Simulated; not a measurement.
**C2H10AlAsO: trial inputs and their diagnosis**

3 inputs were typed for C2H10AlAsO. Each is run as it stands; the log then has to tell whether the result can be used.

Computed with an electronic-structure code, Gaussian basis. Level: the settings change from run to run.

## 1. The relaxed structure

The structure was relaxed beforehand with PBE0-D4 in a triple-zeta def2 set.

15 atoms, charge 0, spin multiplicity 1.

Atoms are counted from 1 here; the program's logs count them from 0.

Bond lengths: C1–Al2 1.964 Å, C1–H6 1.096 Å, C1–H7 1.095 Å, C1–H8 1.095 Å, Al2–C3 1.958 Å, Al2–O4 1.726 Å, Al2–As5 2.751 Å, C3–H9 1.094 Å, C3–H10 1.096 Å, C3–H11 1.095 Å, O4–H12 0.955 Å, As5–H13 1.509 Å, As5–H14 1.511 Å, As5–H15 1.513 Å. Angles: Al2–C1–H6 110.7°, Al2–C1–H7 111.9°, Al2–C1–H8 113.0°, H6–C1–H7 106.6°, H6–C1–H8 106.8°, H7–C1–H8 107.5°, C1–Al2–C3 122.4°, C1–Al2–O4 118.9°, C1–Al2–As5 100.0°, C3–Al2–O4 114.8°, C3–Al2–As5 97.4°, O4–Al2–As5 92.0°, Al2–C3–H9 112.0°, Al2–C3–H10 110.5°, Al2–C3–H11 112.5°, H9–C3–H10 106.8°, H9–C3–H11 107.9°, H10–C3–H11 106.7° and more.

As a file:

```mol
C2H10AlAsO
  3D, bonds by distance, orders not assigned

 15 14  0  0  0  0  0  0  0  0999 V2000
   -1.7259   -0.2414    1.1102 C   0  0
    0.0854   -0.5899    0.4344 Al  0  0
    1.6753    0.2383    1.2210 C   0  0
    0.3847   -2.0500   -0.4361 O   0  0
    0.0241    0.8923   -1.8820 As  0  0
   -1.9022   -0.7864    2.0446 H   0  0
   -1.8816    0.8194    1.3327 H   0  0
   -2.5100   -0.5493    0.4112 H   0  0
    2.5646    0.0889    0.6017 H   0  0
    1.8935   -0.2022    2.2003 H   0  0
    1.5525    1.3146    1.3801 H   0  0
   -0.3230   -2.6570   -0.6449 H   0  0
    1.2607    0.7925   -2.7418 H   0  0
   -0.9552    0.4944   -2.9613 H   0  0
   -0.1646    2.3849   -2.0406 H   0  0
  1  2  8  0
  2  3  8  0
  2  4  8  0
  2  5  8  0
  1  6  8  0
  1  7  8  0
  1  8  8  0
  3  9  8  0
  3 10  8  0
  3 11  8  0
  4 12  8  0
  5 13  8  0
  5 14  8  0
  5 15  8  0
M  END
```

## 2. Attempt 1

in.yaml

```yaml
crystal:
  periodic: [false, false, false]
  atoms:
    - {symbol: C, position_ang: [-1.656897, -0.231763, 1.065757]}
    - {symbol: Al, position_ang: [0.082004, -0.566331, 0.416993]}
    - {symbol: C, position_ang: [1.608250, 0.228814, 1.172194]}
    - {symbol: O, position_ang: [0.369286, -1.968030, -0.418614]}
    - {symbol: As, position_ang: [0.023156, 0.856626, -1.806740]}
    - {symbol: H, position_ang: [-1.826132, -0.754899, 1.962804]}
    - {symbol: H, position_ang: [-1.806367, 0.786590, 1.279351]}
    - {symbol: H, position_ang: [-2.409634, -0.527334, 0.394750]}
    - {symbol: H, position_ang: [2.461991, 0.085325, 0.577598]}
    - {symbol: H, position_ang: [1.817803, -0.194136, 2.112319]}
    - {symbol: H, position_ang: [1.490437, 1.261990, 1.324887]}
    - {symbol: H, position_ang: [-0.310049, -2.550717, -0.619131]}
    - {symbol: H, position_ang: [1.210242, 0.760800, -2.632135]}
    - {symbol: H, position_ang: [-0.917008, 0.474658, -2.842891]}
    - {symbol: H, position_ang: [-0.158010, 2.289545, -1.959014]}
basis:
  gaussian: {orbitals: def2-mTZVPP, final_grid: {core_spheres: 8, valence_spheres: 7, degree: 23}}
total_charge: 3
magnetization: {spin_polarized: true, initial_magnetization: 1}
hamiltonian: {xc: {name: wB97X-V}}
output: {forces: true}
```

Started as:

```bash
$ dft run in.yaml --threads 4 --pin off --events-out ev --progress --plain --max-ram 11315MiB
```

What it wrote, cut to the lines that bear on the results:

```text
Functional definition: wB97X-V
  name "wB97X-V"
  cite "Mardirossian & Head-Gordon, Phys. Chem. Chem. Phys. 16, 9904 (2014) doi:10.1039/C3CP54374A"
  cite "Becke, J. Chem. Phys. 107, 8554 (1997) doi:10.1063/1.475007"
  cite "Vydrov & Van Voorhis, J. Chem. Phys. 133, 244103 (2010) doi:10.1063/1.3521275"
[...]
      + integral(e_c_pw_opposite_spin*poly(b97_u_opposite, cos0, cos1)) + vv10(b, c)
1620 factors; integrals over basis functions are off by at most 1.5e-3 eV
386 factors; integrals over basis functions are off by at most 6.6e-6 eV
[...]
mean field -71672.54992943 eV, -2633.9176285074 hartree, gradient 1.3e-5 eV, S^2 1.522913; 8 other end points of the search recorded, 0 dependent functions left out
[...]
reference -71672.54992768 eV, -2633.9176284431 hartree; 37, 36 occupied and 133, 134 virtual orbitals, 1620 factors
Total energy: -71672.54992768 eV, -2633.9176284431 hartree
Atom 0 at    -1.656897    -0.231763     1.065757 Å, force    -3.310224     1.229453     0.796987 eV/Å
Atom 1 at     0.082004    -0.566331     0.416993 Å, force    -0.082320     1.026661     0.600370 eV/Å
Atom 2 at     1.608250     0.228814     1.172194 Å, force     2.877767     2.251199     0.933414 eV/Å
Atom 3 at     0.369286    -1.968030    -0.418614 Å, force     3.018025     0.263435    -0.868211 eV/Å
Atom 4 at     0.023156     0.856626    -1.806740 Å, force     0.172677     0.171867    -1.524737 eV/Å
Atom 5 at    -1.826132    -0.754899     1.962804 Å, force     0.941363    -1.813196     2.059499 eV/Å
Atom 6 at    -1.806367     0.786590     1.279351 Å, force     0.477510     2.196723     0.098810 eV/Å
Atom 7 at    -2.409634    -0.527334     0.394750 Å, force    -0.878719    -0.816615    -1.992257 eV/Å
Atom 8 at     2.461991     0.085325     0.577598 Å, force     1.232127    -0.733938    -1.921447 eV/Å
Atom 9 at     1.817803    -0.194136     2.112319 Å, force    -0.696893    -1.919728     2.135722 eV/Å
Atom 10 at     1.490437     1.261990     1.324887 Å, force    -0.934808     1.973400    -0.048685 eV/Å
Atom 11 at    -0.310049    -2.550717    -0.619131 Å, force    -2.757704    -3.474182    -1.352576 eV/Å
Atom 12 at     1.210242     0.760800    -2.632135 Å, force     1.643503    -0.727232     0.017090 eV/Å
Atom 13 at    -0.917008     0.474658    -2.842891 Å, force    -1.364902    -1.148017    -0.244164 eV/Å
Atom 14 at    -0.158010     2.289545    -1.959014 Å, force    -0.337402     1.520170     1.310184 eV/Å
Dipole moment:    -0.261685    -0.474669     1.157311 e Å
```

Wall time 57 s (4 threads of Arm Neoverse V2, shared host); peak memory 0.81 GiB.

What is wrong: The run converged, but a converged run isn't a right one. The charge is far from anything that the molecule holds. The typed spin has to follow the charge. Its coordinates are also moved off the relaxed structure (shortest distance 0.92 Å, against 0.96 Å), and have to be restored too. It asks for charge +3; the species has 0. Its energy belongs to another ion. Fix: type the charge that the molecule really has.

## 3. Attempt 2

in.yaml

```yaml
crystal:
  periodic: [false, false, false]
  atoms:
    - {symbol: C, position_ang: [-1.725934, -0.241420, 1.110163]}
    - {symbol: Al, position_ang: [0.085421, -0.589929, 0.434367]}
    - {symbol: C, position_ang: [1.675260, 0.238348, 1.221036]}
    - {symbol: O, position_ang: [0.384673, -2.050031, -0.436056]}
    - {symbol: As, position_ang: [0.024120, 0.892319, -1.882021]}
    - {symbol: H, position_ang: [-1.902221, -0.786353, 2.044587]}
    - {symbol: H, position_ang: [-1.881632, 0.819364, 1.332658]}
    - {symbol: H, position_ang: [-2.510036, -0.549307, 0.411197]}
    - {symbol: H, position_ang: [2.564574, 0.088880, 0.601665]}
    - {symbol: H, position_ang: [1.893545, -0.202225, 2.200332]}
    - {symbol: H, position_ang: [1.552539, 1.314573, 1.380091]}
    - {symbol: H, position_ang: [-0.322968, -2.656997, -0.644928]}
    - {symbol: H, position_ang: [1.260669, 0.792500, -2.741808]}
    - {symbol: H, position_ang: [-0.955216, 0.494436, -2.961345]}
    - {symbol: H, position_ang: [-0.164593, 2.384943, -2.040639]}
basis:
  gaussian: {orbitals: cc-pVTZ-rifit}
magnetization: {spin_polarized: true, initial_magnetization: 0}
hamiltonian: {xc: {name: revPBE}, dispersion: d3bj}
output: {forces: true}
```

Launched as before.

What it wrote, cut to the lines that bear on the results:

```text
Functional definition: revPBE
  name "revPBE"
  cite "Zhang & Yang, Phys. Rev. Lett. 80, 890 (1998) doi:10.1103/PhysRevLett.80.890"
  cite "Perdew, Burke & Ernzerhof, Phys. Rev. Lett. 77, 3865 (1996) doi:10.1103/PhysRevLett.77.3865"
[...]
2410 factors; their error is unknown
[...]
mean field -59921.17530416 eV, -2202.0625763965 hartree, gradient 1.9e-5 eV, S^2 0.000000; 0 other end points of the search recorded, 0 dependent functions left out
[...]
reference -59921.17535356 eV, -2202.0625782120 hartree; 38, 38 occupied and 793, 793 virtual orbitals, 2410 factors
Total energy: -59921.91986277 eV, -2202.0899384209 hartree
Atom 0 at    -1.725934    -0.241420     1.110163 Å, force     0.108761    -0.053337     0.097985 eV/Å
Atom 1 at     0.085421    -0.589929     0.434367 Å, force    -0.062281    -0.292571    -1.325957 eV/Å
[...]
Atom 5 at    -1.902221    -0.786353     2.044587 Å, force     0.044534     0.038496    -0.049090 eV/Å
Atom 6 at    -1.881632     0.819364     1.332658 Å, force     0.083383    -0.061186    -0.076272 eV/Å
Atom 7 at    -2.510036    -0.549307     0.411197 Å, force     0.103469     0.031955     0.010540 eV/Å
Atom 8 at     2.564574     0.088880     0.601665 Å, force    -0.111283    -0.006113    -0.027043 eV/Å
Atom 9 at     1.893545    -0.202225     2.200332 Å, force    -0.038284     0.016919    -0.063393 eV/Å
Atom 10 at     1.552539     1.314573     1.380091 Å, force    -0.063930    -0.084699    -0.088801 eV/Å
Atom 11 at    -0.322968    -2.656997    -0.644928 Å, force    -0.152835    -0.062795    -0.005390 eV/Å
Atom 12 at     1.260669     0.792500    -2.741808 Å, force     0.091354    -0.257134     0.426252 eV/Å
Atom 13 at    -0.955216     0.494436    -2.961345 Å, force    -0.088937    -0.281003     0.396513 eV/Å
Atom 14 at    -0.164593     2.384943    -2.040639 Å, force    -0.011241    -0.154535     0.441578 eV/Å
Dipole moment:    -0.193297     0.365340    -0.712191 e Å
```

It took 27 s on 4 threads of Arm Neoverse V2, shared host; peak memory 3.4 GiB.

Diagnosis: It ended without an error, which proves nothing about the input. The set cc-pVTZ-rifit is made for fitting, not for orbitals. Its energy is that of an unsuitable basis. Fix: name an orbital basis such as cc-pVTZ, and keep the fitting set for the fitting key.

## 4. Attempt 3

in.yaml

```yaml
crystal:
  periodic: [false, false, false]
  atoms:
    - {symbol: C, position_ang: [-1.725934, -0.241420, 1.110163]}
    - {symbol: Al, position_ang: [0.085421, -0.589929, 0.434367]}
    - {symbol: C, position_ang: [1.675260, 0.238348, 1.221036]}
    - {symbol: O, position_ang: [0.384673, -2.050031, -0.436056]}
    - {symbol: As, position_ang: [0.024120, 0.892319, -1.882021]}
    - {symbol: H, position_ang: [-1.902221, -0.786353, 2.044587]}
    - {symbol: H, position_ang: [-1.881632, 0.819364, 1.332658]}
    - {symbol: H, position_ang: [-2.510036, -0.549307, 0.411197]}
    - {symbol: H, position_ang: [2.564574, 0.088880, 0.601665]}
    - {symbol: H, position_ang: [1.893545, -0.202225, 2.200332]}
    - {symbol: H, position_ang: [1.552539, 1.314573, 1.380091]}
    - {symbol: H, position_ang: [-0.322968, -2.656997, -0.644928]}
    - {symbol: H, position_ang: [1.260669, 0.792500, -2.741808]}
    - {symbol: H, position_ang: [-0.955216, 0.494436, -2.961345]}
    - {symbol: H, position_ang: [-0.164593, 2.384943, -2.040639]}
basis:
  gaussian: {orbitals: STO-3G, nuclear_model: gaussian}
hamiltonian: {xc: {name: HF}, dispersion: rvv10}
```

Same command.

What it wrote:

```text
Error: inconsistent input (hamiltonian.dispersion, hamiltonian.xc): `dispersion: rvv10` has no transferable b for PBE exchange — Sabatini et al. (2013) fitted b=6.3 to rPW86, and the PBE refits of Peng & Perdew (2017) are task-dependent (b=6.6 S22 / b=10.0 layered). Use `xc: {exchange: rpw86, correlation: pbe}` for the original rVV10 or `xc: r2scan` for the r²SCAN+rVV10 pairing
```

Wall time 0.05 s (4 threads of Arm Neoverse V2, shared host).

**Diagnosis.** Refused before any calculation. The dispersion term doesn't go with the functional. Fix: leave the dispersion key out, or pick one that has parameters for this functional.

## 5. How the tries ended

```tsv
attempt	level	ended	cause	time
1	wB97X-V/def2-mTZVPP	converged	the charge is far from anything that the molecule holds	57 s
2	revPBE/cc-pVTZ-rifit	converged	the set cc-pVTZ-rifit is made for fitting, not for orbitals	27 s
3	HF/STO-3G	refused	the dispersion term doesn't go with the functional	0.05 s
```

In words: 2 converged, 1 refused. A refusal costs next to no computing time. The dangerous case is the input that converges on a wrong geometry, charge, spin, basis or grid: often only a look at the input shows it.
